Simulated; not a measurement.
# SnO: energy over volume and cell shape, part 2 of 4

A grid of calculations on SnO (P4/nmm, No. 129; 4 atoms in the cell), to see where the energy is lowest and how it rises around there.

DFT LDA, scalar-relativistic, plane waves, PAW. Earlier steps stand in the parts before.

**3. Relaxing cell and atoms**

Input file input.yaml:

```yaml
crystal:
  lattice:
    - [3.802, 0.0, 0.0]
    - [0.0, 3.802, 0.0]
    - [0.0, 0.0, 4.836]
  atoms:
    - { symbol: Sn, position: [0.0, 0.5, 0.2385] }
    - { symbol: Sn, position: [0.5, 0.0, 0.7615] }
    - { symbol: O, position: [0.0, 0.0, 0.0] }
    - { symbol: O, position: [0.5, 0.5, 0.0] }
basis:
  ecutwfc: 520.0
kpoints:
  mp_grid: { grid: [10, 10, 8] }
hamiltonian:
  xc: lda
  pseudopotentials: { kind: paw, paw: { folder: soft_1 } }
scf:
  occupations: { method: gaussian, width: 0.01 }
output:
  forces: true
  stress: true
  eigenvalues: true
relax:
  adjacent_minimum: "off"
  f_tol: 0.005
  max_steps: 80
  cell: { stress_tol: 0.05 }
```

Command:

```
dft run input.yaml --threads 1 --pin off --max-ram 2048MiB --backend cpu --events-out ev --progress --plain --runs-dir out
```

Output:

```text
Warning: <dir> the record states the generating functional pbe (its physics header spells it `PBE`), which answers neither for hamiltonian.xc's functional nor for the lda family's — results may be inconsistent (PPs are generated against a specific XC)
Warning: <dir> the record states the generating functional pbe (its physics header spells it `PBE`), which answers neither for hamiltonian.xc's functional nor for the lda family's — results may be inconsistent (PPs are generated against a specific XC)
Warning: RAYON_NUM_THREADS=1 ignored (pool sized by the plan → 1); use --threads N
Engine: dft, x86_64-unknown-linux-gnu
Pseudopotentials: kind: paw
Pseudopotential: Sn, paw, valence charge 14, recommended cutoff 420 eV (normal), <dir>
Pseudopotential: O, paw, valence charge 6, recommended cutoff 420 eV (normal), <dir>
Functional definition: SPW92
  exchange = slater_x
  correlation = pw_c
Crystal: 4 atoms, lattice volume = 69.905 Å³
Basis set: ecut = 520 eV, 1861 PW (Γ)
Bands: 24, of which v1, the nominal top of the filled ones, is band 20 counted from 1 (19 counted from 0)
Symmetry: 16 space group operations
Space group: P4/nmm (ITA 129), of the structure as read, at distance tolerance 4.1e-5 Å
k-points: 105 of 800
Non-local potential: Sn, projectors of the file, l = 0: 2, l = 1: 2, l = 2: 2, l = 3: 1
Non-local potential: O, projectors of the file, l = 0: 2, l = 1: 2, l = 2: 1
PAW form: soft (Blöchl's): semilocal exchange-correlation on the pseudo side does not see the compensation charge
PAW frozen core: Sn, regenerated for the run's functional, and the local potential with it (the file was generated under x = pbe(κ = 0.804, μ = 0.2195149727645171), c = pbe(β = 0.06672455060314922))
PAW frozen core: O, regenerated for the run's functional, and the local potential with it (the file was generated under x = pbe(κ = 0.804, μ = 0.2195149727645171), c = pbe(β = 0.06672455060314922))
PAW one-centre angular grid: Sn, 590 points (default); XC on 64 Gauss nodes
PAW one-centre angular grid: O, 110 points (default); XC on 64 Gauss nodes
Initial density: superposition of atomic densities (chi_scale 0.1, normalization cell, long waves kept (reshape's long-wave potential 0.16 eV rms))
Initial wavefunctions: pseudopotential atomic-orbital guess
Functional: x = slater, c = lda
SCF iter   1: F=—  HF=-12870.610643 eV  |F-HF|=—  |Δ(HF+E_count)|=         —  Δρ=5.17e-2  dr2=2.48e0  ethr=3.10e-3  ⟨swp⟩=6.1  Hψ=12043  notcnv=0
preconditioner: auto → Resta (q_TF=auto, 2.486 Å⁻¹)  ε∞=3.4  [insulator: Δε(μ)=0.028 eV  Ē_g=18.272 eV  σ=0.010 eV  W_gap=0.75  n_scr=18 (ndim 8)  ℏωp=28.1 eV  f_vac=0.000  D(μ)=0.45/eV (n_scr^D=0)  ε∞_Penn≈3.4]
SCF iter   2: F=—  HF=-12870.048179 eV  |F-HF|=—  |Δ(HF+E_count)|=   5.62e-1  Δρ=2.02e-2  dr2=4.16e-1  ethr=3.10e-3  ⟨swp⟩=3.4  Hψ=5926  notcnv=0
SCF iter   3: F=—  HF=-12869.953793 eV  |F-HF|=—  |Δ(HF+E_count)|=   9.44e-2  Δρ=6.53e-3  dr2=2.68e-2  ethr=1.04e-3  ⟨swp⟩=3.1  Hψ=5668  notcnv=0
SCF iter   4: F=—  HF=-12869.949874 eV  |F-HF|=—  |Δ(HF+E_count)|=   3.92e-3  Δρ=1.70e-3  dr2=2.22e-3  ethr=6.69e-5  ⟨swp⟩=3.1  Hψ=5737  notcnv=0
SCF iter   5: F=—  HF=-12869.949524 eV  |F-HF|=—  |Δ(HF+E_count)|=   3.50e-4  Δρ=4.37e-4  dr2=1.40e-4  ethr=5.56e-6  ⟨swp⟩=2.0  Hψ=3751  notcnv=0
SCF iter   6: F=—  HF=-12869.949578 eV  |F-HF|=—  |Δ(HF+E_count)|=   5.33e-5  Δρ=9.21e-5  dr2=5.53e-6  ethr=3.51e-7  ⟨swp⟩=2.2  Hψ=3556  notcnv=0
SCF iter   7: F=—  HF=-12869.949580 eV  |F-HF|=—  |Δ(HF+E_count)|=   1.92e-6  Δρ=3.10e-5  dr2=6.57e-7  ethr=1.38e-8  ⟨swp⟩=3.0  Hψ=4694  notcnv=0
SCF iter   8: F=-12869.949579 eV  HF=-12869.949579 eV  |F-HF|=1.73e-8  |Δ(HF+E_count)|=   1.11e-7  Δρ=5.66e-6  dr2=1.95e-8  ethr=2.50e-10  ⟨swp⟩=6.5  Hψ=12310  notcnv=0
SCF 1 converged in 8 iterations: F = -12869.949579 eV  dr2 = 1.95e-8
relax step   1: F+E_penalty+E_count = -12869.94957940 eV  Δ(F+E_penalty+E_count) = +0.000e0 eV  max|allowed force component| = 2.841e-1 eV/Å  Δτ_max = 0.0000 Å  P = -2.986 GPa  Ω = 69.905 Å³  (8 SCF iters, dr2 threshold 1.00e-7 eV, accepted)
Crystal: 4 atoms, lattice volume = 65.799 Å³
Basis set: ecut = 520 eV, 1761 PW (Γ)
Initial density: handed on by an earlier stage of this run
Initial wavefunctions: those handed on with the density
iter 1 solved again at ethr=4.67e-5 eV; its pass at ethr=3.10e-3 eV (dr2=1.87e-2 eV) is discarded
SCF iter   1: F=—  HF=-12869.982350 eV  |F-HF|=—  |Δ(HF+E_count)|=         —  Δρ=3.94e-3  dr2=1.97e-2  ethr=4.67e-5  ⟨swp⟩=2.1  Hψ=15164  notcnv=0
preconditioner: auto → Resta (q_TF=auto, 2.511 Å⁻¹)  ε∞=3.6  [insulator: Δε(μ)=0.018 eV  Ē_g=18.125 eV  σ=0.010 eV  W_gap=0.69  n_scr=18 (ndim 8)  ℏωp=29.0 eV  f_vac=0.004  D(μ)=0.57/eV (n_scr^D=0)  ε∞_Penn≈3.6]
SCF iter   2: F=—  HF=-12869.977577 eV  |F-HF|=—  |Δ(HF+E_count)|=   4.77e-3  Δρ=1.94e-3  dr2=4.81e-3  ethr=4.67e-5  ⟨swp⟩=2.9  Hψ=4370  notcnv=0
SCF iter   3: F=—  HF=-12869.976245 eV  |F-HF|=—  |Δ(HF+E_count)|=   1.33e-3  Δρ=4.74e-4  dr2=1.38e-4  ethr=1.20e-5  ⟨swp⟩=3.4  Hψ=5704  notcnv=0
SCF iter   4: F=—  HF=-12869.976221 eV  |F-HF|=—  |Δ(HF+E_count)|=   2.33e-5  Δρ=9.00e-5  dr2=5.82e-6  ethr=3.45e-7  ⟨swp⟩=2.5  Hψ=4618  notcnv=0
SCF iter   5: F=—  HF=-12869.976221 eV  |F-HF|=—  |Δ(HF+E_count)|=   2.86e-7  Δρ=3.47e-5  dr2=5.06e-7  ethr=1.45e-8  ⟨swp⟩=2.0  Hψ=4621  notcnv=0
SCF iter   6: F=-12869.976221 eV  HF=-12869.976221 eV  |F-HF|=6.66e-9  |Δ(HF+E_count)|=   6.90e-8  Δρ=7.84e-6  dr2=2.57e-8  ethr=1.00e-9  ⟨swp⟩=6.9  Hψ=11893  notcnv=0
SCF 2 converged in 6 iterations: F = -12869.976221 eV  dr2 = 2.57e-8
relax step   2: F+E_penalty+E_count = -12869.97622111 eV  Δ(F+E_penalty+E_count) = -2.664e-2 eV  max|allowed force component| = 9.835e-2 eV/Å  Δτ_max = 0.0412 Å  P = -0.032 GPa  Ω = 65.799 Å³  energy of the carried Pulay correction = +2.199e-4 eV  (6 SCF iters, dr2 threshold 4.00e-7 eV, accepted)
Crystal: 4 atoms, lattice volume = 66.183 Å³
Basis set: ecut = 520 eV, 1765 PW (Γ)
iter 1 solved again at ethr=2.51e-6 eV; its pass at ethr=3.10e-3 eV (dr2=1.00e-3 eV) is discarded
SCF iter   1: F=—  HF=-12869.977528 eV  |F-HF|=—  |Δ(HF+E_count)|=         —  Δρ=1.54e-3  dr2=1.12e-3  ethr=2.51e-6  ⟨swp⟩=2.9  Hψ=14526  notcnv=0
preconditioner: auto → Resta (q_TF=auto, 2.509 Å⁻¹)  ε∞=3.5  [insulator: Δε(μ)=0.122 eV  Ē_g=18.188 eV  σ=0.010 eV  W_gap=0.75  n_scr=18 (ndim 8)  ℏωp=28.9 eV  f_vac=0.007  D(μ)=0.90/eV (n_scr^D=2)  ε∞_Penn≈3.5]
SCF iter   2: F=—  HF=-12869.977234 eV  |F-HF|=—  |Δ(HF+E_count)|=   2.94e-4  Δρ=6.79e-4  dr2=1.95e-4  ethr=2.51e-6  ⟨swp⟩=3.0  Hψ=4994  notcnv=0
SCF iter   3: F=—  HF=-12869.977177 eV  |F-HF|=—  |Δ(HF+E_count)|=   5.75e-5  Δρ=1.35e-4  dr2=9.25e-6  ethr=4.88e-7  ⟨swp⟩=2.6  Hψ=4558  notcnv=0
iter 4 did not close the SCF: its close was put off for the readings that it lacked (scf_convergence_deferred on its scf_iter line)
SCF iter   4: F=-12869.977175 eV  HF=-12869.977175 eV  |F-HF|=8.82e-8  |Δ(HF+E_count)|=   1.80e-6  Δρ=2.20e-5  dr2=2.22e-7  ethr=2.31e-8  ⟨swp⟩=2.7  Hψ=4300  notcnv=0
iter 5 did not close the SCF: its close was put off for the readings that it lacked (scf_convergence_deferred on its scf_iter line)
SCF iter   5: F=-12869.977175 eV  HF=-12869.977175 eV  |F-HF|=6.97e-10  |Δ(HF+E_count)|=   3.65e-8  Δρ=6.08e-6  dr2=2.28e-8  ethr=5.54e-10  ⟨swp⟩=2.7  Hψ=4630  notcnv=0
SCF iter   6: F=-12869.977175 eV  HF=-12869.977175 eV  |F-HF|=2.18e-11  |Δ(HF+E_count)|=   5.98e-9  Δρ=1.29e-6  dr2=7.79e-10  ethr=5.71e-11  ⟨swp⟩=2.9  Hψ=8456  notcnv=0
SCF 3 converged in 6 iterations: F = -12869.977175 eV  dr2 = 7.79e-10
relax step   3: F+E_penalty+E_count = -12869.97717502 eV  Δ(F+E_penalty+E_count) = -9.539e-4 eV  max|allowed force component| = 9.856e-2 eV/Å  Δτ_max = 0.0147 Å  P = +0.310 GPa  Ω = 66.183 Å³  energy of the carried Pulay correction = +1.988e-4 eV  (6 SCF iters, dr2 threshold 4.00e-7 eV, accepted)
Crystal: 4 atoms, lattice volume = 66.039 Å³
Basis set: ecut = 520 eV, 1749 PW (Γ)
iter 1 solved again at ethr=4.99e-7 eV; its pass at ethr=3.10e-3 eV (dr2=2.00e-4 eV) is discarded
SCF iter   1: F=—  HF=-12869.977749 eV  |F-HF|=—  |Δ(HF+E_count)|=         —  Δρ=6.64e-4  dr2=2.05e-4  ethr=4.99e-7  ⟨swp⟩=2.7  Hψ=14333  notcnv=0
preconditioner: auto → Resta (q_TF=auto, 2.510 Å⁻¹)  ε∞=3.5  [insulator: Δε(μ)=0.066 eV  Ē_g=18.157 eV  σ=0.010 eV  W_gap=0.67  n_scr=18 (ndim 8)  ℏωp=28.9 eV  f_vac=0.006  D(μ)=0.87/eV (n_scr^D=2)  ε∞_Penn≈3.5]
SCF iter   2: F=—  HF=-12869.977697 eV  |F-HF|=—  |Δ(HF+E_count)|=   5.13e-5  Δρ=2.91e-4  dr2=3.80e-5  ethr=4.99e-7  ⟨swp⟩=2.5  Hψ=4653  notcnv=0
SCF iter   3: F=—  HF=-12869.977686 eV  |F-HF|=—  |Δ(HF+E_count)|=   1.11e-5  Δρ=6.35e-5  dr2=2.66e-6  ethr=9.51e-8  ⟨swp⟩=2.2  Hψ=4630  notcnv=0
iter 4 did not close the SCF: its close was put off for the readings that it lacked (scf_convergence_deferred on its scf_iter line)
SCF iter   4: F=-12869.977685 eV  HF=-12869.977686 eV  |F-HF|=6.34e-9  |Δ(HF+E_count)|=   7.42e-7  Δρ=9.73e-6  dr2=6.01e-8  ethr=6.65e-9  ⟨swp⟩=2.3  Hψ=3868  notcnv=0
iter 5 did not close the SCF: its close was put off for the readings that it lacked (scf_convergence_deferred on its scf_iter line)
SCF iter   5: F=-12869.977686 eV  HF=-12869.977686 eV  |F-HF|=1.19e-9  |Δ(HF+E_count)|=   3.57e-9  Δρ=3.39e-6  dr2=8.09e-9  ethr=1.50e-10  ⟨swp⟩=2.8  Hψ=4480  notcnv=0
SCF iter   6: F=-12869.977686 eV  HF=-12869.977686 eV  |F-HF|=4.73e-11  |Δ(HF+E_count)|=   2.03e-9  Δρ=7.93e-7  dr2=3.47e-10  ethr=2.02e-11  ⟨swp⟩=1.9  Hψ=6539  notcnv=0
SCF 4 converged in 6 iterations: F = -12869.977686 eV  dr2 = 3.47e-10
relax step   4: F+E_penalty+E_count = -12869.97768551 eV  Δ(F+E_penalty+E_count) = -5.105e-4 eV  max|allowed force component| = 5.403e-3 eV/Å  Δτ_max = 0.0073 Å  P = +0.039 GPa  Ω = 66.039 Å³  energy of the carried Pulay correction = +2.067e-4 eV  (6 SCF iters, dr2 threshold 4.00e-7 eV, accepted)
Crystal: 4 atoms, lattice volume = 66.086 Å³
iter 1 solved again at ethr=1.09e-8 eV; its pass at ethr=3.10e-3 eV (dr2=4.34e-6 eV) is discarded
SCF iter   1: F=—  HF=-12869.977697 eV  |F-HF|=—  |Δ(HF+E_count)|=         —  Δρ=9.28e-5  dr2=4.83e-6  ethr=1.09e-8  ⟨swp⟩=3.0  Hψ=14074  notcnv=0
preconditioner: auto → Resta (q_TF=auto, 2.509 Å⁻¹)  ε∞=3.5  [insulator: Δε(μ)=0.080 eV  Ē_g=18.162 eV  σ=0.010 eV  W_gap=0.69  n_scr=18 (ndim 8)  ℏωp=28.9 eV  f_vac=0.006  D(μ)=0.89/eV (n_scr^D=2)  ε∞_Penn≈3.5]
SCF iter   2: F=—  HF=-12869.977696 eV  |F-HF|=—  |Δ(HF+E_count)|=   1.29e-6  Δρ=4.17e-5  dr2=9.09e-7  ethr=1.09e-8  ⟨swp⟩=2.3  Hψ=4551  notcnv=0
SCF iter   3: F=—  HF=-12869.977696 eV  |F-HF|=—  |Δ(HF+E_count)|=   2.35e-7  Δρ=8.59e-6  dr2=3.69e-8  ethr=2.27e-9  ⟨swp⟩=2.1  Hψ=4515  notcnv=0
iter 4 did not close the SCF: its close was put off for the readings that it lacked (scf_convergence_deferred on its scf_iter line)
SCF iter   4: F=-12869.977696 eV  HF=-12869.977696 eV  |F-HF|=6.88e-10  |Δ(HF+E_count)|=  2.00e-11  Δρ=1.41e-6  dr2=1.21e-9  ethr=9.22e-11  ⟨swp⟩=2.5  Hψ=4394  notcnv=0
iter 5 did not close the SCF: its close was put off for the readings that it lacked (scf_convergence_deferred on its scf_iter line)
SCF iter   5: F=-12869.977696 eV  HF=-12869.977696 eV  |F-HF|=7.28e-12  |Δ(HF+E_count)|=  2.29e-10  Δρ=4.90e-7  dr2=1.19e-10  ethr=3.03e-12  ⟨swp⟩=2.0  Hψ=4616  notcnv=0
SCF iter   6: F=-12869.977696 eV  HF=-12869.977696 eV  |F-HF|=3.64e-12  |Δ(HF+E_count)|=  2.91e-11  Δρ=1.35e-7  dr2=7.94e-12  ethr=1.00e-12  ⟨swp⟩=3.0  Hψ=7111  notcnv=0
SCF 5 converged in 6 iterations: F = -12869.977696 eV  dr2 = 7.94e-12
relax step   5: F+E_penalty+E_count = -12869.97769593 eV  Δ(F+E_penalty+E_count) = -1.042e-5 eV  max|allowed force component| = 2.810e-3 eV/Å  Δτ_max = 0.0008 Å  P = +0.009 GPa  Ω = 66.086 Å³  energy of the carried Pulay correction = +2.041e-4 eV  (6 SCF iters, dr2 threshold 1.02e-8 eV, accepted)
Initial wavefunctions: pseudopotential atomic-orbital guess (no wavefunctions were taken with the density)
iter 1 solved again at ethr=1.07e-7 eV; its pass at ethr=3.10e-3 eV (dr2=4.27e-5 eV) is discarded
SCF iter   1: F=—  HF=-12869.977481 eV  |F-HF|=—  |Δ(HF+E_count)|=         —  Δρ=2.95e-5  dr2=7.60e-8  ethr=1.07e-7  ⟨swp⟩=3.6  Hψ=19927  notcnv=0
preconditioner: auto → Resta (q_TF=auto, 2.509 Å⁻¹)  ε∞=3.5  [insulator: Δε(μ)=0.079 eV  Ē_g=18.161 eV  σ=0.010 eV  W_gap=0.69  n_scr=18 (ndim 8)  ℏωp=28.9 eV  f_vac=0.006  D(μ)=0.88/eV (n_scr^D=2)  ε∞_Penn≈3.5]
SCF iter   2: F=—  HF=-12869.977481 eV  |F-HF|=—  |Δ(HF+E_count)|=   8.82e-7  Δρ=1.51e-5  dr2=1.69e-8  ethr=1.90e-10  ⟨swp⟩=3.2  Hψ=5176  notcnv=0
SCF iter   3: F=—  HF=-12869.977481 eV  |F-HF|=—  |Δ(HF+E_count)|=   2.25e-8  Δρ=1.81e-6  dr2=4.00e-10  ethr=4.23e-11  ⟨swp⟩=2.0  Hψ=4616  notcnv=0
iter 4 did not close the SCF: its close was put off for the readings that it lacked (scf_convergence_deferred on its scf_iter line)
SCF iter   4: F=-12869.977481 eV  HF=-12869.977481 eV  |F-HF|=1.82e-11  |Δ(HF+E_count)|=  2.35e-10  Δρ=2.76e-7  dr2=1.90e-11  ethr=1.00e-12  ⟨swp⟩=2.5  Hψ=4098  notcnv=0
iter 5 did not close the SCF: its close was put off for the readings that it lacked (scf_convergence_deferred on its scf_iter line)
SCF iter   5: F=-12869.977481 eV  HF=-12869.977481 eV  |F-HF|=5.46e-12  |Δ(HF+E_count)|=  3.64e-12  Δρ=3.83e-8  dr2=6.29e-13  ethr=1.00e-12  ⟨swp⟩=1.0  Hψ=2520  notcnv=0
iter 6 did not close the SCF: its close was put off for the readings that it lacked (scf_convergence_deferred on its scf_iter line)
SCF iter   6: F=-12869.977481 eV  HF=-12869.977481 eV  |F-HF|=0.00e0  |Δ(HF+E_count)|=  7.28e-12  Δρ=3.15e-9  dr2=3.25e-15  ethr=1.00e-12  ⟨swp⟩=1.0  Hψ=2520  notcnv=0
iter 7 did not close the SCF: its close was put off for the readings that it lacked (scf_convergence_deferred on its scf_iter line)
SCF iter   7: F=-12869.977481 eV  HF=-12869.977481 eV  |F-HF|=1.82e-12  |Δ(HF+E_count)|=  3.64e-12  Δρ=2.28e-9  dr2=3.96e-15  ethr=1.00e-12  ⟨swp⟩=1.0  Hψ=2520  notcnv=0
SCF iter   8: F=-12869.977481 eV  HF=-12869.977481 eV  |F-HF|=5.46e-12  |Δ(HF+E_count)|=    0.00e0  Δρ=1.11e-9  dr2=1.07e-15  ethr=1.00e-12  ⟨swp⟩=1.6  Hψ=5639  notcnv=0
SCF 6 converged in 8 iterations: F = -12869.977481 eV  dr2 = 1.07e-15
relax step   6: F+E_penalty+E_count = -12869.97748058 eV  Δ(F+E_penalty+E_count) = +2.153e-4 eV  max|allowed force component| = 3.023e-3 eV/Å  Δτ_max = 0.0000 Å  P = +0.011 GPa  Ω = 66.086 Å³  stress off target by 1.61e-2 GPa  SCF on the basis re-selected at this cell (its energy is not comparable with the rows above)  (8 SCF iters)
basis re-selected at this cell: Δ(F+E_penalty+E_count) = +2.153e-4 eV, ΔP = +0.002 GPa vs the last step (what re-selecting the basis moved, of the pressure what is left beyond the Pulay correction that the steps carried, after the strain that the cell walked since its last selection, with what the two solves' SCF thresholds leave and, on support functions, any second-order correction that the steps lacked; it is no measure of the basis error at this ecutwfc). This SCF's stress stands 1.61e-2 GPa from its target on what of the cell is left free (relax.cell.stress_tol is 5.00e-2 GPa) and its largest allowed force component is 3.02e-3 eV/Å (relax.f_tol is 5.00e-3 eV/Å): within both
SCF converged after 8 iterations
Free energy (F): -12869.977481 eV
Harris-Foulkes:  -12869.977481 eV  (|F-HF|=5.46e-12)
Internal energy: -12869.977436 eV  (E = F + TS)
E sigma→0 (E₀):  -12869.977458 eV
Entropy (-TS):   -0.000044 eV (-0.011 meV/atom)
Fermi energy:    10.547375 eV
--- Per-component energies (eV) ---
  E_band       = -164.038742
  E_kinetic    = 674.666034
  E_local      = -2823.137097  (includes V_loc(G=0)·N_el)
  E_nonlocal   = 408.739617
  E_hartree    = 1329.348865
  E_xc         = -391.659254
  E_vxc        = -344.384300  (∫ρ·V_xc dr)
  E_paw        = -8753.814337  (= ΣΔE_a)
  E_vpaw       = -738.621314  (= ΣTr[D̂ρ^β])
  E_aug_tail   = 0.000587  (compensation charges beyond the density's cutoff)
  E_ewald      = -3315.165476
  E_core_change = 1.043625  (= ΣΔE_core)
  E_smearing   = -0.000044  (= −TS)
  E_closure    = -0.000000  (closes the sum)
  Σ components = -12869.977481   (vs F -12869.977481, Δ=0.00e0)
--- Forces (eV/Å), atoms counted from 1 ---
  atom   1  Sn     0.00000000     0.00000000     0.00302341
  atom   2  Sn     0.00000000     0.00000000    -0.00302341
  atom   3  O      0.00000000     0.00000000    -0.00000000
  atom   4  O      0.00000000     0.00000000     0.00000000
  max |Σ_I F_I| component: 1.67e-16 eV/Å
--- Stress (GPa, compression-positive) ---
        0.008506       0.000000       0.000000
        0.000000       0.008506       0.000000
        0.000000       0.000000       0.016141
  P = ⅓ Tr σ = 0.0111 GPa (0.111 kbar)
--- Band table (eV; the first three rows and the last of 105) ---
  k-point 0: bands = ["-11.4753", "-10.9969", "-10.9969", "-10.9837", "-10.9334", "-10.9321", "-10.8629", "-10.8608", "-10.8387", "-10.8387", "-9.7688", "-6.7846", "2.6791", "3.5180", "3.9651", "3.9651", "6.9098", "7.2171", "7.2171", "10.5287", "12.8493", "15.0720", "15.0720", "15.1896"]
  k-point 1: bands = ["-11.4715", "-10.9922", "-10.9922", "-10.9876", "-10.9308", "-10.9295", "-10.8654", "-10.8634", "-10.8443", "-10.8443", "-9.7600", "-6.7848", "2.0938", "3.9875", "3.9875", "4.2732", "6.8964", "7.2148", "7.2148", "10.4455", "12.5640", "14.5557", "14.5557", "15.2220"]
  k-point 2: bands = ["-11.4619", "-10.9973", "-10.9789", "-10.9789", "-10.9234", "-10.9221", "-10.8724", "-10.8709", "-10.8595", "-10.8595", "-9.7387", "-6.7853", "1.4309", "4.0427", "4.0427", "5.4410", "6.8643", "7.2085", "7.2085", "10.0438", "12.1662", "13.8535", "13.8535", "14.8780"]
  k-point 104: bands = ["-11.3849", "-11.3849", "-10.9421", "-10.9421", "-10.9123", "-10.9123", "-10.8904", "-10.8904", "-10.8375", "-10.8375", "-7.7589", "-7.7589", "1.2004", "1.2004", "4.5883", "4.5883", "7.5944", "7.5944", "7.9087", "7.9087", "12.7987", "12.7987", "14.8897", "14.8897"]
--- Relaxed structure (5 steps of the walk, 5 accepted, 1 SCFs on fresh bases) ---
  F+E_penalty+E_count = -12869.97748058 eV   max|allowed force component| = 3.023e-3 eV/Å   (the final SCF, on the basis selected at the relaxed cell)
  cell:  # Å, volume = 66.0858 Å³
    - [3.766745845493724, 5.443670832702321e-34, 0.0]
    - [5.443670832702321e-34, 3.766745845493724, 0.0]
    - [0.0, 0.0, 4.657741252196712]
  atoms:
    - { symbol: Sn, position: [-6.801913655468255e-36, 0.5, 0.24533133318782513] }
    - { symbol: Sn, position: [0.5, -1.1130404163493193e-37, 0.7546686668121747] }
    - { symbol: O, position: [6.95031904431484e-36, 3.710134721164506e-38, 8.967759904760168e-20] }
    - { symbol: O, position: [0.5, 0.5, 8.967759904760168e-20] }
```

It took 69 s on 1 thread of AMD EPYC 7R43 (Zen 3), shared host; peak memory 0.52 GiB.

Relaxation path:

| step | E - E(step 1) (eV/cell) | largest force component (eV/Å) | pressure (GPa) | volume (Å³) |
| --- | --- | --- | --- | --- |
| 1 | 0.0000 | 0.2841 | -2.99 | 69.91 |
| 2 | -0.0266 | 0.0984 | -0.03 | 65.80 |
| 3 | -0.0276 | 0.0986 | 0.31 | 66.18 |
| 4 | -0.0281 | 0.0054 | 0.04 | 66.04 |
| 5 | -0.0281 | 0.0028 | 0.01 | 66.09 |
| 6 | -0.0279 | 0.0030 | 0.01 | 66.09 |

Step 1 is the start. Step 6 repeats the geometry before it on a plane-wave basis chosen anew for that cell, so its energy need not be comparable with the rows above.

|  | before | after | change |
| --- | --- | --- | --- |
| a (Å) | 3.802 | 3.767 | -0.9 % |
| b (Å) | 3.802 | 3.767 | -0.9 % |
| c (Å) | 4.836 | 4.658 | -3.7 % |
| volume (Å³/atom) | 17.48 | 16.52 | -5.5 % |
| shortest distance (Å) | 2.224 | 2.203 | -0.9 % |
| space group (0.01 Å) | P4/nmm | P4/nmm | same |

Forces and stress were held to the start's 16 operations: a distortion of lower symmetry was not tested.

(Continued in part 3 of 4.)
